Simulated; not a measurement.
# Diffusion barrier of Li in Bi2Se3, part 2 of 4

Aim: the barrier when interstitial Li hops to an equivalent place in Bi2Se3, in a supercell of 35 host sites. The ends are relaxed and joined by a climbing-image nudged elastic band.

DFT LDA, scalar-relativistic, plane waves, PAW.

### 6 Relaxation repeated from the new cell

The input, input.yaml:

```yaml
crystal:
  lattice:
    - [2.0517686955, 1.1845892102, 9.3130287358]
    - [-2.0517686955, 1.1845892102, 9.3130287358]
    - [0.0, -2.3691784157, 9.3130287364]
  atoms:
    - { symbol: Bi, position: [0.4012601067, 0.4012601067, 0.4012601067] }
    - { symbol: Bi, position: [0.5987398933, 0.5987398933, 0.5987398933] }
    - { symbol: Se, position: [1.0, 0.0, 0.0] }
    - { symbol: Se, position: [0.2094249703, 0.2094249703, 0.2094249703] }
    - { symbol: Se, position: [0.7905750297, 0.7905750297, 0.7905750297] }
basis:
  ecutwfc: 420
kpoints:
  mp_grid: { grid: [12, 12, 12] }
hamiltonian:
  xc: lda
scf:
  occupations: { method: gaussian, width: 0.1 }
output:
  forces: true
  stress: true
  eigenvalues: true
relax:
  adjacent_minimum: "off"
  f_tol: 0.005
  max_steps: 80
  cell: { stress_tol: 0.05 }
```

On the command line:

```
> dft run input.yaml --threads 8 --pin off --max-ram 20480MiB --backend cpu --events-out ev --progress --plain --runs-dir out
```

The program printed:

```text
Warning: RAYON_NUM_THREADS=8 ignored (pool sized by the plan → 8); use --threads N
basis.fft_grid_basis auto: the FFT boxes are laid along the combinations [[1, 0, -1], [0, 1, -1], [0, 0, 1]] of the cell's own vectors, 4.104, 4.104 and 9.610 Å long. The dense box has 30×30×72 points. Along the cell's own vectors, as sized, it would have 72×72×72, 5.76 times as many. Of the 12 symmetry operations that the crystal satisfies within crystal.symmetry.tolerance (time reversal apart; of a slab, those that keep its plane) the dense box along the cell's own vectors carries 12, and the one as laid loses 8 of those. basis.fft_grid_basis: typed keeps the cell's own vectors: state it where this run's energies or levels are differenced outside the engine with another run's, or held beside a run that keeps those vectors.
Engine: dft, x86_64-unknown-linux-gnu
Pseudopotentials: kind: paw
Pseudopotential: Bi, paw, valence charge 15, recommended cutoff 420 eV (normal), Bi.paw
Pseudopotential: Se, paw, valence charge 16, recommended cutoff 420 eV (normal), Se.paw
Functional definition: SPW92
  exchange = slater_x
  correlation = pw_c
Crystal: 5 atoms, lattice volume = 135.812 Å³
Basis set: ecut = 420 eV, 2623 PW (Γ), FFT grids on a1−a3, a2−a3, a3
Bands: 47, of which v1, the nominal top of the filled ones, is band 39 counted from 1 (38 counted from 0)
Symmetry: 12 space group operations
Space group: R-3m (ITA 166), of the structure as read, at distance tolerance 5.1e-5 Å
k-points: 189 of 1728
Non-local potential: Bi, projectors of the file, l = 0: 2, l = 1: 2, l = 2: 2, l = 3: 2
Non-local potential: Se, projectors of the file, l = 0: 2, l = 1: 2, l = 2: 3, l = 3: 1
PAW form: soft (Blöchl's): semilocal exchange-correlation on the pseudo side does not see the compensation charge
PAW frozen core: Bi, regenerated for the run's functional, and the local potential with it (the file was generated under x = pbe(κ = 0.804, μ = 0.2195149727645171), c = pbe(β = 0.06672455060314922))
PAW frozen core: Se, regenerated for the run's functional, and the local potential with it (the file was generated under x = pbe(κ = 0.804, μ = 0.2195149727645171), c = pbe(β = 0.06672455060314922))
PAW one-centre angular grid: Bi, 590 points (default); XC on 64 Gauss nodes
PAW one-centre angular grid: Se, 590 points (default); XC on 64 Gauss nodes
Initial density: superposition of atomic densities (neutral atoms: chi_scale 0, normalization atom), corrected by the library's trained network
Initial wavefunctions: pseudopotential atomic-orbital guess
Functional: x = slater, c = lda
SCF iter   1: F=—  HF=-40323.334215 eV  |F-HF|=—  |Δ(HF+E_count)|=         —  Δρ=4.38e-3  dr2=3.15e-2  ethr=1.77e-3  ⟨swp⟩=8.1  Hψ=36468  notcnv=0
preconditioner: auto → Kerker (q_TF=auto, 2.487 Å⁻¹)  [metal: Δε(μ)=0.074 eV  Ē_g=9.454 eV  σ=0.100 eV  W_gap=0.40  n_scr=36 (ndim 8)  ℏωp=16.9 eV  f_vac=0.023  D(μ)=0.01/eV (n_scr^D=0)]
SCF iter   2: F=—  HF=-40323.328283 eV  |F-HF|=—  |Δ(HF+E_count)|=   5.93e-3  Δρ=2.63e-3  dr2=9.61e-3  ethr=4.04e-5  ⟨swp⟩=1.0  Hψ=10406  notcnv=0
SCF iter   3: F=—  HF=-40323.326363 eV  |F-HF|=—  |Δ(HF+E_count)|=   1.92e-3  Δρ=5.04e-4  dr2=8.65e-4  ethr=1.23e-5  ⟨swp⟩=1.1  Hψ=8620  notcnv=0
SCF iter   4: F=—  HF=-40323.326195 eV  |F-HF|=—  |Δ(HF+E_count)|=   1.68e-4  Δρ=1.91e-4  dr2=6.29e-5  ethr=1.11e-6  ⟨swp⟩=2.3  Hψ=15913  notcnv=0
SCF iter   5: F=—  HF=-40323.326177 eV  |F-HF|=—  |Δ(HF+E_count)|=   1.80e-5  Δρ=4.98e-5  dr2=1.37e-5  ethr=8.06e-8  ⟨swp⟩=2.0  Hψ=15957  notcnv=0
SCF iter   6: F=—  HF=-40323.326173 eV  |F-HF|=—  |Δ(HF+E_count)|=   3.76e-6  Δρ=2.77e-5  dr2=3.58e-6  ethr=1.75e-8  ⟨swp⟩=2.0  Hψ=14057  notcnv=0
SCF iter   7: F=—  HF=-40323.326173 eV  |F-HF|=—  |Δ(HF+E_count)|=   2.52e-7  Δρ=1.07e-5  dr2=9.74e-7  ethr=4.59e-9  ⟨swp⟩=2.0  Hψ=14052  notcnv=0
SCF iter   8: F=—  HF=-40323.326173 eV  |F-HF|=—  |Δ(HF+E_count)|=   2.19e-7  Δρ=6.37e-6  dr2=2.08e-7  ethr=1.25e-9  ⟨swp⟩=2.0  Hψ=15957  notcnv=0
SCF iter   9: F=-40323.326173 eV  HF=-40323.326173 eV  |F-HF|=2.33e-8  |Δ(HF+E_count)|=   3.46e-8  Δρ=2.55e-6  dr2=3.43e-8  ethr=1.28e-10  ⟨swp⟩=8.8  Hψ=38648  notcnv=0
SCF 1 converged in 9 iterations: F = -40323.326173 eV  dr2 = 3.43e-8
relax step   1: F+E_penalty+E_count = -40323.32617273 eV  Δ(F+E_penalty+E_count) = +0.000e0 eV  max|allowed force component| = 2.032e-3 eV/Å  Δτ_max = 0.0000 Å  P = -0.005 GPa  Ω = 135.812 Å³  (9 SCF iters, dr2 threshold 1.00e-7 eV, accepted)
[... 10 lines left out ...]
SCF 2 converged in 6 iterations: F = -40323.326173 eV  dr2 = 2.89e-11
relax step   2: F+E_penalty+E_count = -40323.32617275 eV  Δ(F+E_penalty+E_count) = -2.016e-8 eV  max|allowed force component| = 2.019e-3 eV/Å  Δτ_max = 0.0000 Å  P = -0.005 GPa  Ω = 135.812 Å³  stress off target by 9.51e-3 GPa  SCF on the basis re-selected at this cell (its energy is not comparable with the rows above)  (6 SCF iters)
[... 1 line left out ...]
SCF converged after 6 iterations
Free energy (F): -40323.326173 eV
Harris-Foulkes:  -40323.326173 eV  (|F-HF|=4.37e-11)
Internal energy: -40323.326095 eV  (E = F + TS)
E sigma→0 (E₀):  -40323.326134 eV
Entropy (-TS):   -0.000078 eV (-0.016 meV/atom)
Fermi energy:    9.535922 eV
--- Per-component energies (eV) ---
  E_band       = -1320.234942
  E_kinetic    = 963.003658
  E_local      = -10133.117034  (includes V_loc(G=0)·N_el)
  E_nonlocal   = -636.087379
  E_hartree    = 4505.441743
  E_xc         = -614.419920
  E_vxc        = -587.824657  (∫ρ·V_xc dr)
  E_paw        = -26185.502854  (= ΣΔE_a)
  E_vpaw       = 62.909814  (= ΣTr[D̂ρ^β])
  E_aug_tail   = -0.002847  (compensation charges beyond the density's cutoff)
  E_ewald      = -8229.283781
  E_core_change = 6.642317  (= ΣΔE_core)
  E_smearing   = -0.000078  (= −TS)
  E_closure    = 0.000000  (closes the sum)
  Σ components = -40323.326173   (vs F -40323.326173, Δ=0.00e0)
--- Forces (eV/Å), atoms counted from 1 ---
  atom   1  Bi     0.00000000     0.00000000     0.00140230
  atom   2  Bi     0.00000000    -0.00000000    -0.00140230
  atom   3  Se    -0.00000000     0.00000000     0.00000000
  atom   4  Se     0.00000000     0.00000000     0.00201900
  atom   5  Se     0.00000000    -0.00000000    -0.00201900
  max |Σ_I F_I| component: 8.67e-19 eV/Å
--- Stress (GPa, compression-positive) ---
       -0.002354       0.000000      -0.000000
        0.000000      -0.002354      -0.000000
        0.000000      -0.000000      -0.009506
  P = ⅓ Tr σ = -0.0047 GPa (-0.047 kbar)
--- Band table (eV; the first three rows and the last of 189) ---
[... 4 lines left out ...]
--- Relaxed structure (1 steps of the walk, 1 accepted, 1 SCFs on fresh bases) ---
  F+E_penalty+E_count = -40323.32617275 eV   max|allowed force component| = 2.019e-3 eV/Å   (the final SCF, on the basis selected at the relaxed cell)
  cell:  # Å, volume = 135.8121 Å³
    - [2.051768695475371, 1.1845892102170692, 9.313028735800362]
    - [-2.051768695475371, 1.1845892102170692, 9.313028735800362]
    - [0.0, -2.369178415725589, 9.313028736399275]
  atoms:
    - { symbol: Bi, position: [0.4012601067000001, 0.4012601067000001, 0.40126010670000006] }
    - { symbol: Bi, position: [0.5987398933000001, 0.5987398933000001, 0.5987398933000001] }
    - { symbol: Se, position: [1.0, 1.1102230246251565e-16, 0.0] }
    - { symbol: Se, position: [0.2094249703, 0.2094249703, 0.2094249703] }
    - { symbol: Se, position: [0.7905750297000002, 0.7905750297000002, 0.7905750297000002] }
```

Run time: 27 s. Hardware: 8 threads of Intel Xeon at 2.70GHz, shared host; peak memory 1.2 GiB.

Step by step:

```
step  E - E(step 1) (eV/cell)  largest force component (eV/Å)  pressure (GPa)  volume (Å³)
   1                   0.0000                          0.0020            0.00       135.81
   2                   0.0000                          0.0020            0.00       135.81
```

Step 1 is the start. Step 2 repeats the geometry before it on a plane-wave basis chosen anew for that cell, so its energy need not be comparable with the rows above.

Lengths and angles in the start's conventional setting:

|  | before | after | change |
| --- | --- | --- | --- |
| a (Å) | 4.104 | 4.104 | 0.0 % |
| b (Å) | 4.104 | 4.104 | 0.0 % |
| c (Å) | 27.939 | 27.939 | 0.0 % |
| volume (Å³/atom) | 27.16 | 27.16 | 0.0 % |
| shortest distance (Å) | 2.839 | 2.839 | 0.0 % |
| space group (0.01 Å) | R-3m | R-3m | same |

The run keeps the 12 symmetry operations of the start, so it could not have lowered the symmetry.

### 7 Changed: occupations.method cold, occupations.width 0.025

input.yaml, as its differences from that of step 6:

```diff
@@ -18,11 +18,6 @@
 scf:
-  occupations: { method: gaussian, width: 0.1 }
+  occupations: { method: cold, width: 0.025 }
 output:
   forces: true
+  eigenvalues: true
   stress: true
-  eigenvalues: true
-relax:
-  adjacent_minimum: "off"
-  f_tol: 0.005
-  max_steps: 80
-  cell: { stress_tol: 0.05 }
```

On the command line:

```
> dft run input.yaml --threads 8 --pin off --max-ram 20480MiB --backend cpu --events-out ev --progress --plain --runs-dir out
```

The program printed, shortened:

```text
Warning: RAYON_NUM_THREADS=8 ignored (pool sized by the plan → 8); use --threads N
[...]
Pseudopotentials: kind: paw
Pseudopotential: Bi, paw, valence charge 15, recommended cutoff 420 eV (normal), Bi.paw
Pseudopotential: Se, paw, valence charge 16, recommended cutoff 420 eV (normal), Se.paw
Functional definition: SPW92
[...]
Crystal: 5 atoms, lattice volume = 135.812 Å³
Basis set: ecut = 420 eV, 2623 PW (Γ), FFT grids on a1−a3, a2−a3, a3
[...]
  atom   2  Bi     0.00000000    -0.00000000    -0.00125588
  atom   3  Se     0.00000000     0.00000000     0.00000000
  atom   4  Se     0.00000000     0.00000000     0.00189743
  atom   5  Se     0.00000000    -0.00000000    -0.00189743
[...]
--- Stress (GPa, compression-positive) ---
       -0.002278       0.000000      -0.000000
        0.000000      -0.002278      -0.000000
        0.000000      -0.000000      -0.010954
  P = ⅓ Tr σ = -0.0052 GPa (-0.052 kbar)
--- Band table (eV; the first three rows and the last of 189) ---
[...]
```

Run time: 9.6 s. Hardware: 8 threads of Intel Xeon at 2.70GHz, shared host; peak memory 1.2 GiB.

```tsv
run	ending	energy change	pressure (GPa)	gap (eV)	force (eV/Å)	cycles	time
step 6	converged	0	0.0	0.03	0.00	-	27 s
variant	converged	0.0 meV/atom (σ→0)	0.0	0.03	0.00	7	9.6 s
```

Changing the smearing hardly moves the energy: 0.0 meV/atom.

### 8 Relaxing the first end

The supercell's rows are -1 3 -2; -3 2 1; -1 2 0 in vectors of the relaxed cell. Atom 36 is the Li that will move.

The input, input.yaml:

```yaml
crystal:
  lattice:
    - [-8.2070747819, 7.1075352519, -1.2e-09]
    - [-10.2588434774, -3.5537676259, 6.0e-10]
    - [-6.1553060864, 1.1845892102, 9.3130287358]
  atoms:
    - { symbol: Bi, position: [0.0273113219, 0.4558827504, 0.2037803201] }
    - { symbol: Bi, position: [0.4558827504, 0.3130256076, 0.2037803201] }
    - { symbol: Bi, position: [0.884454179, 0.1701684647, 0.2037803201] }
    - { symbol: Bi, position: [0.3130256076, 0.0273113219, 0.2037803201] }
    - { symbol: Bi, position: [0.7415970362, 0.884454179, 0.2037803201] }
    - { symbol: Bi, position: [0.1701684647, 0.7415970362, 0.2037803201] }
    - { symbol: Bi, position: [0.5987398933, 0.5987398933, 0.2037803201] }
    - { symbol: Bi, position: [0.8298315353, 0.2584029638, 0.7962196799] }
    - { symbol: Bi, position: [0.2584029638, 0.115545821, 0.7962196799] }
    - { symbol: Bi, position: [0.6869743924, 0.9726886781, 0.7962196799] }
    - { symbol: Bi, position: [0.115545821, 0.8298315353, 0.7962196799] }
    - { symbol: Bi, position: [0.5441172496, 0.6869743924, 0.7962196799] }
    - { symbol: Bi, position: [0.9726886781, 0.5441172496, 0.7962196799] }
    - { symbol: Bi, position: [0.4012601067, 0.4012601067, 0.7962196799] }
    - { symbol: Se, position: [0.4285714286, 0.8571428571, 1.0] }
    - { symbol: Se, position: [0.8571428571, 0.7142857143, 0.0] }
    - { symbol: Se, position: [0.2857142857, 0.5714285714, 0.0] }
    - { symbol: Se, position: [0.7142857143, 0.4285714286, 0.0] }
    - { symbol: Se, position: [0.1428571429, 0.2857142857, 0.0] }
    - { symbol: Se, position: [0.5714285714, 0.1428571429, 0.0] }
    - { symbol: Se, position: [1.0, 1.0, 0.0] }
    - { symbol: Se, position: [0.2191464583, 0.6477178868, 0.6282749109] }
    - { symbol: Se, position: [0.6477178868, 0.504860744, 0.6282749109] }
    - { symbol: Se, position: [0.0762893154, 0.3620036011, 0.6282749109] }
    - { symbol: Se, position: [0.504860744, 0.2191464583, 0.6282749109] }
    - { symbol: Se, position: [0.9334321726, 0.0762893154, 0.6282749109] }
    - { symbol: Se, position: [0.3620036011, 0.9334321726, 0.6282749109] }
    - { symbol: Se, position: [0.7905750297, 0.7905750297, 0.6282749109] }
    - { symbol: Se, position: [0.6379963989, 0.0665678274, 0.3717250891] }
    - { symbol: Se, position: [0.0665678274, 0.9237106846, 0.3717250891] }
    - { symbol: Se, position: [0.495139256, 0.7808535417, 0.3717250891] }
    - { symbol: Se, position: [0.9237106846, 0.6379963989, 0.3717250891] }
    - { symbol: Se, position: [0.3522821132, 0.495139256, 0.3717250891] }
    - { symbol: Se, position: [0.7808535417, 0.3522821132, 0.3717250891] }
    - { symbol: Se, position: [0.2094249703, 0.2094249703, 0.3717250891] }
    - { symbol: Li, position: [0.4914517957, 0.493486433, 0.500281929] }
basis:
  ecutwfc: 420
  xc_grid: 2
kpoints:
  mp_grid: { grid: [3, 3, 3], shift: [0.0, 0.0, 0.0] }
hamiltonian:
  xc: lda
scf:
  occupations: { method: gaussian, width: 0.1 }
output:
  forces: true
  stress: false
  eigenvalues: true
  write_density: true
  write_potential: true
  elf: true
  volumetric_format: npy
relax:
  adjacent_minimum: "off"
  f_tol: 0.02
  max_steps: 60
```

On the command line:

```
> dft run input.yaml --threads 8 --pin off --max-ram 20480MiB --backend cpu --events-out ev --progress --plain --runs-dir out
```

The program printed, shortened:

```text
Warning: RAYON_NUM_THREADS=8 ignored (pool sized by the plan → 8); use --threads N
[...]
Pseudopotentials: kind: paw
Pseudopotential: Bi, paw, valence charge 15, recommended cutoff 420 eV (normal), Bi.paw
Pseudopotential: Se, paw, valence charge 16, recommended cutoff 420 eV (normal), Se.paw
Pseudopotential: Li, paw, valence charge 3, recommended cutoff 420 eV (normal), Li.paw
Functional definition: SPW92
[...]
Crystal: 36 atoms, lattice volume = 950.684 Å³
[...]
Fermi energy:    10.376090 eV
[...]
--- Forces (eV/Å), atoms counted from 1 ---
  atom   1  Bi     0.00030294    -0.00023669     0.00010450
  atom   2  Bi     0.00026108     0.00057376     0.00067495
  atom   3  Bi     0.00040155     0.00023962    -0.00014759
  atom   4  Bi     0.00032518    -0.00040425     0.00085750
  atom   5  Bi    -0.00040638     0.00027407     0.00030827
  atom   6  Bi    -0.00012114     0.00000394     0.00033086
  atom   7  Bi    -0.00014360    -0.00027572     0.00196951
  atom   8  Bi     0.00027172     0.00040858    -0.00064551
[...]
```

### 9 More of the same log: Li interstitial, charge +0, atoms relaxed

Output, continued, shortened:

```text
  atom  23  Se     0.00012834    -0.00057864    -0.00030363
  atom  24  Se     0.00000494    -0.00015683     0.00032693
  atom  25  Se    -0.00074108    -0.00095689    -0.00048395
  atom  26  Se     0.00013280     0.00009618     0.00007314
  atom  27  Se     0.00016021    -0.00016313     0.00078453
  atom  28  Se    -0.00002835     0.00009557     0.00067604
  atom  29  Se     0.00046430    -0.00028685     0.00026367
  atom  30  Se     0.00038472    -0.00033294    -0.00049366
[...]
--- Band table (eV; the first three rows and the last of 14) ---
[...]
```

(Part 2 of 4 ends here.)
